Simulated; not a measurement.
# SnO2: a test of stability by relaxation, part 2 of 4

Aim: for SnO2, break the symmetry and see whether a relaxation comes back and disturb the structure and relax it again.

DFT LDA, scalar-relativistic, plane waves, PAW.

### 4 The disturbed cell, one point

File input.yaml:

```yaml
crystal:
  lattice:
    - [-0.4298250704, 3.5007675231, 4.6702874244]
    - [3.8900546293, -0.4351952253, 4.6756575793]
    - [3.9405102233, 3.556593272, -0.4856508193]
  atoms:
    - { symbol: Sn, position: [0.1159767925, 0.1157904242, 0.6300628749] }
    - { symbol: Sn, position: [0.6247706108, 0.1297862948, 0.1108851188] }
    - { symbol: Sn, position: [0.1226526216, 0.6201931762, 0.1279915127] }
    - { symbol: Sn, position: [0.1222117159, 0.1421524846, 0.1204785223] }
    - { symbol: O, position: [0.8892185114, 0.888630184, 0.8965343566] }
    - { symbol: O, position: [0.8867941863, 0.331046379, 0.8925158284] }
    - { symbol: O, position: [0.8964350066, 0.9076834495, 0.3278506346] }
    - { symbol: O, position: [0.3184308715, 0.9040556893, 0.8856289865] }
    - { symbol: O, position: [0.9253211257, 0.3509741029, 0.3640793478] }
    - { symbol: O, position: [0.3769416685, 0.3384912281, 0.9292090973] }
    - { symbol: O, position: [0.3471945445, 0.9275387359, 0.3626308553] }
    - { symbol: O, position: [0.3740523447, 0.3436578515, 0.3521328648] }
basis:
  ecutwfc: 420
kpoints:
  mp_grid: { grid: [4, 4, 4] }
hamiltonian:
  xc: lda
scf:
  occupations: { method: gaussian, width: 0.05 }
output:
  forces: true
  stress: true
  eigenvalues: true
  write_density: true
  write_potential: true
  elf: true
  volumetric_format: npy
```

Launch:

```
dft run input.yaml --threads 2 --pin off --max-ram 5120MiB --backend cpu --events-out ev --progress --plain --runs-dir out
```

What it wrote:

```text
Warning: RAYON_NUM_THREADS=2 ignored (pool sized by the plan → 2); use --threads N
Engine: dft, x86_64-unknown-linux-gnu
Pseudopotentials: kind: paw
Pseudopotential: Sn, paw, valence charge 14, recommended cutoff 420 eV (normal), Sn.paw
Pseudopotential: O, paw, valence charge 6, recommended cutoff 420 eV (normal), O.paw
Functional definition: SPW92
  exchange = slater_x
  correlation = pw_c
Crystal: 12 atoms, lattice volume = 150.794 Å³
Basis set: ecut = 420 eV, 2957 PW (Γ)
Bands: 64, of which v1, the nominal top of the filled ones, is band 52 counted from 1 (51 counted from 0)
Symmetry: 1 space group operations
Space group: P1 (ITA 1), of the structure as read, at distance tolerance 5.3e-5 Å
k-points: 36 of 64 (time reversal used)
Non-local potential: Sn, projectors of the file, l = 0: 2, l = 1: 2, l = 2: 2, l = 3: 2
Non-local potential: O, projectors of the file, l = 0: 2, l = 1: 2, l = 2: 1
PAW form: soft (Blöchl's): semilocal exchange-correlation on the pseudo side does not see the compensation charge
PAW frozen core: Sn, regenerated for the run's functional, and the local potential with it (the file was generated under x = pbe(κ = 0.804, μ = 0.2195149727645171), c = pbe(β = 0.06672455060314922))
PAW frozen core: O, regenerated for the run's functional, and the local potential with it (the file was generated under x = pbe(κ = 0.804, μ = 0.2195149727645171), c = pbe(β = 0.06672455060314922))
PAW one-centre angular grid: Sn, 590 points (default); XC on 64 Gauss nodes
PAW one-centre angular grid: O, 110 points (default); XC on 64 Gauss nodes
Initial density: superposition of atomic densities (neutral atoms: chi_scale 0, normalization atom), corrected by the library's trained network
Initial wavefunctions: pseudopotential atomic-orbital guess
Functional: x = slater, c = lda
SCF iter   1: F=—  HF=-27945.249574 eV  |F-HF|=—  |Δ(HF+E_count)|=         —  Δρ=1.75e-2  dr2=3.46e-1  ethr=1.77e-3  ⟨swp⟩=6.6  Hψ=10682  notcnv=0  defer=81
preconditioner: auto → Resta (q_TF=auto, 2.564 Å⁻¹)  ε∞=3.4  [insulator: Δε(μ)=2.135 eV  Ē_g=19.825 eV  σ=0.050 eV  W_gap=1.00  n_scr=46 (ndim 8)  ℏωp=30.8 eV  f_vac=0.173  D(μ)=0.00/eV (n_scr^D=0)  ε∞_Penn≈3.4]
SCF iter   2: F=—  HF=-27945.145783 eV  |F-HF|=—  |Δ(HF+E_count)|=   1.04e-1  Δρ=5.16e-3  dr2=2.03e-2  ethr=3.33e-4  ⟨swp⟩=2.4  Hψ=3889  notcnv=0  defer=152
SCF iter   3: F=—  HF=-27945.139326 eV  |F-HF|=—  |Δ(HF+E_count)|=   6.46e-3  Δρ=1.94e-3  dr2=4.44e-3  ethr=1.95e-5  ⟨swp⟩=2.0  Hψ=4144  notcnv=0  defer=152
SCF iter   4: F=—  HF=-27945.137975 eV  |F-HF|=—  |Δ(HF+E_count)|=   1.35e-3  Δρ=6.01e-4  dr2=4.98e-4  ethr=4.27e-6  ⟨swp⟩=2.0  Hψ=2852  notcnv=0  defer=152
SCF iter   5: F=—  HF=-27945.137911 eV  |F-HF|=—  |Δ(HF+E_count)|=   6.35e-5  Δρ=2.97e-4  dr2=1.40e-4  ethr=4.79e-7  ⟨swp⟩=2.0  Hψ=3121  notcnv=0  defer=152
SCF iter   6: F=—  HF=-27945.137895 eV  |F-HF|=—  |Δ(HF+E_count)|=   1.59e-5  Δρ=9.45e-5  dr2=1.81e-5  ethr=1.35e-7  ⟨swp⟩=2.0  Hψ=2951  notcnv=0  defer=152
SCF iter   7: F=—  HF=-27945.137905 eV  |F-HF|=—  |Δ(HF+E_count)|=   9.72e-6  Δρ=6.82e-5  dr2=5.86e-6  ethr=1.74e-8  ⟨swp⟩=2.0  Hψ=3028  notcnv=0  defer=152
SCF iter   8: F=—  HF=-27945.137904 eV  |F-HF|=—  |Δ(HF+E_count)|=   1.02e-6  Δρ=1.44e-5  dr2=2.59e-7  ethr=5.63e-9  ⟨swp⟩=2.0  Hψ=3068  notcnv=0  defer=152
SCF iter   9: F=-27945.137904 eV  HF=-27945.137904 eV  |F-HF|=1.74e-8  |Δ(HF+E_count)|=   1.15e-7  Δρ=5.77e-6  dr2=4.90e-8  ethr=9.62e-11  ⟨swp⟩=20.9  Hψ=20106  notcnv=0
SCF 1 converged in 9 iterations: F = -27945.137904 eV  dr2 = 4.90e-8
SCF converged after 9 iterations
Free energy (F): -27945.137904 eV
Harris-Foulkes:  -27945.137904 eV  (|F-HF|=1.74e-8)
Internal energy: -27945.137904 eV  (E = F + TS)
E sigma→0 (E₀):  -27945.137904 eV
Fermi energy:    9.493790 eV
--- Per-component energies (eV) ---
  E_band       = -411.943281
  E_kinetic    = 2222.050846
  E_local      = -8764.637532  (includes V_loc(G=0)·N_el)
  E_nonlocal   = 313.616815
  E_hartree    = 4379.712311
  E_xc         = -2102.632370
  E_vxc        = -1151.071857  (∫ρ·V_xc dr)
  E_paw        = -17209.325906  (= ΣΔE_a)
  E_vpaw       = -1791.347073  (= ΣTr[D̂ρ^β])
  E_aug_tail   = 0.020530  (compensation charges beyond the density's cutoff)
  E_ewald      = -6786.417562
  E_core_change = 2.474965  (= ΣΔE_core)
  E_smearing   = -0.000000  (= −TS)
  E_closure    = -0.000000  (closes the sum)
  Σ components = -27945.137904   (vs F -27945.137904, Δ=0.00e0)
--- Forces (eV/Å), atoms counted from 1 ---
  atom   1  Sn     0.12361830    -1.03770280    -0.60470914
  atom   2  Sn    -1.51670651    12.71743996     0.86347203
  atom   3  Sn     1.48103277     2.03764085     0.46701867
  atom   4  Sn    -2.44599121     0.99411178    -0.20455690
  atom   5  O     -3.29711558    -5.64490733     0.60338897
  atom   6  O      1.29520411    -9.12067862    -1.00066507
  atom   7  O      0.90100693     4.67872568     0.59903331
  atom   8  O     -1.91524262     8.99099852    -1.25683766
  atom   9  O      4.36094299    -7.57338757     1.89958231
  atom  10  O     -0.24752895   -17.86426678    -1.43058863
  atom  11  O     -2.88475001     7.71455396     0.65900680
  atom  12  O      4.14562092     4.10761456    -0.59417388
  max |Σ_I F_I| component: 1.42e-4 eV/Å
--- Stress (GPa, compression-positive) ---
       57.830347       6.943318       0.867213
        6.943319     129.058930       2.128431
        0.867214       2.128432       2.744112
  P = ⅓ Tr σ = 63.2111 GPa (632.111 kbar)
--- Band table (eV; the first three rows and the last of 36) ---
  k-point 0: bands = ["-15.0360", "-14.9319", "-14.5844", "-14.1573", "-12.5545", "-12.5495", "-12.4478", "-12.3128", "-12.2476", "-12.1587", "-12.0795", "-11.9728", "-11.9517", "-11.8534", "-11.8301", "-11.7430", "-11.6916", "-11.6510", "-11.6077", "-11.3571", "-10.6138", "-10.4367", "-10.1170", "-9.8050", "-9.0900", "-7.8788", "-5.9171", "-5.2366", "-0.3830", "0.3866", "1.1467", "1.6440", "1.8386", "3.1608", "3.3121", "3.3559", "3.9276", "4.1565", "4.8337", "5.1616", "5.7006", "5.8798", "6.4254", "6.4709", "6.5523", "6.7733", "7.1042", "7.4513", "7.6001", "7.8664", "7.9797", "8.3364", "10.6512", "12.8427", "13.6506", "14.1430", "14.5578", "15.3050", "15.7666", "16.7018", "17.4531", "18.6112", "18.7773", "18.7807"]
  k-point 1: bands = ["-15.0323", "-14.7381", "-14.4068", "-14.1412", "-12.8717", "-12.5546", "-12.5164", "-12.4057", "-12.2537", "-12.2372", "-12.1305", "-12.0627", "-11.9800", "-11.9099", "-11.8355", "-11.7884", "-11.7062", "-11.6707", "-11.6039", "-11.5618", "-10.5544", "-10.4745", "-9.9309", "-9.1044", "-8.9393", "-7.9212", "-6.1929", "-5.6136", "-0.2796", "0.7083", "1.4912", "1.7153", "2.2234", "3.2806", "3.3968", "3.5837", "3.7834", "4.1738", "4.6399", "4.8627", "5.4037", "5.7949", "6.3127", "6.4122", "6.5823", "6.7008", "6.9955", "7.1491", "7.3791", "7.5412", "7.7277", "7.9923", "11.3835", "13.5187", "14.0080", "14.2483", "14.8628", "15.5094", "16.0520", "16.6822", "16.9441", "18.2316", "18.4673", "18.8567"]
  k-point 2: bands = ["-15.0299", "-14.3795", "-14.2593", "-14.1232", "-13.2429", "-12.9446", "-12.5315", "-12.4505", "-12.2570", "-12.2267", "-12.1417", "-12.0628", "-11.9482", "-11.9122", "-11.8400", "-11.8196", "-11.7780", "-11.6896", "-11.6757", "-11.6042", "-10.5269", "-10.4574", "-9.8851", "-8.8219", "-8.2978", "-7.5858", "-7.1639", "-5.7853", "-0.1963", "1.2597", "1.6724", "2.0580", "2.4073", "2.9527", "3.4914", "3.6417", "4.1076", "4.4727", "4.5110", "4.8717", "5.1049", "5.3527", "5.8557", "6.0853", "6.5214", "6.7010", "6.8848", "7.1391", "7.2033", "7.3035", "7.5420", "7.6652", "12.1904", "13.9222", "14.2987", "15.0604", "15.2204", "15.4947", "15.6870", "16.5309", "17.1130", "17.7109", "18.2273", "18.4856"]
  k-point 35: bands = ["-14.9684", "-14.4157", "-14.2263", "-14.1536", "-13.1776", "-13.0031", "-12.5204", "-12.3934", "-12.2864", "-12.2467", "-12.0236", "-11.9946", "-11.9467", "-11.9337", "-11.8624", "-11.8391", "-11.8005", "-11.7469", "-11.7338", "-11.6640", "-10.8886", "-10.2227", "-9.4897", "-8.8845", "-8.5587", "-7.6122", "-7.2010", "-5.8108", "-0.0098", "1.3401", "1.6815", "2.5133", "2.7248", "3.5010", "3.6936", "3.8312", "3.9624", "4.0163", "4.1119", "4.5760", "4.8442", "5.5588", "5.9565", "6.0851", "6.2414", "6.3046", "6.7604", "6.8362", "7.0200", "7.2486", "7.4493", "7.6221", "12.3870", "13.5007", "14.8819", "15.1427", "15.5706", "15.7423", "16.3212", "16.7765", "17.1607", "17.8949", "18.1551", "19.1615"]
```

Wall time 21 s (2 threads of Intel Xeon Platinum 8488C (Sapphire Rapids), shared host); peak memory 0.6 GiB.

Density in a lattice plane of the grid's cell (edges 5.85 and 5.33 Å, at 0.331 of the third edge), which holds O.

Values in e/Å³, 10 rows by 12 columns:
```
1.48 0.29 0.17 0.76 4.83 6.26 1.41 0.26 0.17 0.86 5.45 6.51
1.17 0.24 0.08 0.16 0.70 1.37 0.58 0.14 0.07 0.27 1.58 3.30
0.38 0.16 0.06 0.04 0.07 0.11 0.09 0.04 0.02 0.06 0.20 0.43
0.34 0.21 0.10 0.10 0.10 0.06 0.03 0.01 0.02 0.06 0.16 0.29
0.80 0.30 0.19 0.46 0.99 0.58 0.12 0.03 0.03 0.16 0.77 1.49
3.60 0.57 0.24 1.12 5.39 4.75 0.69 0.09 0.04 0.23 2.05 6.46
3.57 0.74 0.22 0.66 3.74 5.31 1.27 0.19 0.04 0.11 0.81 4.03
0.82 0.44 0.20 0.25 0.58 0.98 0.61 0.21 0.07 0.06 0.18 0.58
0.56 0.46 0.27 0.43 0.73 0.61 0.48 0.30 0.14 0.18 0.29 0.38
0.67 0.42 0.32 1.10 4.56 3.75 0.86 0.35 0.23 0.66 2.14 1.77
```
Columns run along the first of these edges and rows up along the second, over one cell in 12 and 10 even steps from the bottom left corner. Atoms in the plane (fractional): O at (0.89, 0.89), O at (0.93, 0.36), O at (0.38, 0.93), O at (0.37, 0.35).

ELF in the same plane.

Ten even steps from '0' (0.01) to '9' (0.87):
```
742114886358842115898678
863113798678962114897347
973102589999963003799778
863100268999862001478999
532100013566531000134666
111100000000100000000112
111101121100000000011111
211112567652000001345543
531114799998520002578887
963115899999851003799988
885214897579973002699855
886213797458984101489965
886312589889974100158998
764211246788752100013567
322111111233321100000122
222112343211121111222111
222114688864222113577642
322125898788521114899986
```
Columns run along the first of these edges and rows up along the second, over one cell in 24 and 18 even steps from the bottom left corner. Atoms in the plane (fractional): O at (0.89, 0.89), O at (0.93, 0.36), O at (0.38, 0.93), O at (0.37, 0.35).

Both are smooth fields of the valence electrons: close to the nuclei they are not physical.

Maxima of ELF outside the ion cores: 0.89 beside O, off the lines to its neighbours, 0.6 Å from O; 0.83 in the shell around O, 0.6 Å from O.

(Continued in part 3 of 4.)
